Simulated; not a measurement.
## TiNbB2 under changes of volume

One of the cells (11.070 Å³/atom); the others are scaled copies at fixed shape and fractional positions:

```
Nb Ti B
1.0
     3.10046    0.00000    0.00000
     0.00000    1.64839    4.33210
     0.00000   -1.64839    4.33210
Nb Ti B
1 1 2
Direct
  0.50000 0.85360 0.85360
  0.00000 0.14451 0.14451
  0.00000 0.44347 0.44347
  0.50000 0.55841 0.55841
```

The cell comes from a database or a generator and needn't be the stable form of this composition.

* Program: an electronic-structure code
* Functional: r2SCAN
* Potentials or basis: built-in PAW
* Cutoff: 500 eV (not typed: the program's choice for these potentials)
* k mesh: 9 × 9 × 9
* Occupations: fermi-dirac, width 0.05 eV
* Spin: no spin polarisation

| volume (Å³/atom) | energy over the lowest point (meV/atom) | pressure (GPa) | largest force (eV/Å) |
| --- | --- | --- | --- |
| 10.406 | 25.99 | 15.1 | 0.144 |
| 10.627 | 9.45 | 9.0 | 0.066 |
| 10.849 | ? | ? | ? |
| 11.070 | 0.00 | -1.7 | 0.098 |
| 11.292 | 5.62 | -6.3 | 0.167 |
| 11.513 | 17.28 | -10.4 | 0.231 |
| 11.734 | 34.38 | -14.2 | 0.290 |

**Question.** What does the run at 10.849 Å³/atom give?

**Answer.** Energy over the lowest point 1.04 meV/atom; pressure 3.4 GPa; largest force 0.045 eV/Å.

Worked out: A Birch-Murnaghan fit of order 3 (a polynomial in V^(-2/3)) to the other rows has its minimum at 10.99 Å³/atom with B0 = V·E''(V) = 248 GPa and B' = 3.9 at fixed shape and positions, which overstates the stiffness. It gives 1.02 meV/atom at 10.849 Å³/atom, against the run's 1.04, and -dE/dV = 3.3 GPa, against 3.4.

Energies are extrapolated to zero smearing.

Caveats: the PAW data sets come from PBE, with cores solved anew for the run's functional, which leaves a small shift of forces and pressure.

Time and hardware: 7 timed runs behind this (r2SCAN single point; inputs of 4 atoms) took 10 to 16 s of wall time each (median 15 s), on 2 threads of Arm Neoverse V2. Launch command: `dft run input.yaml --threads 2 --pin off --max-ram 5632MiB --backend cpu --events-out ev --progress --plain --runs-dir out`. The hosts were shared, so the times are rough. The program was a development build.
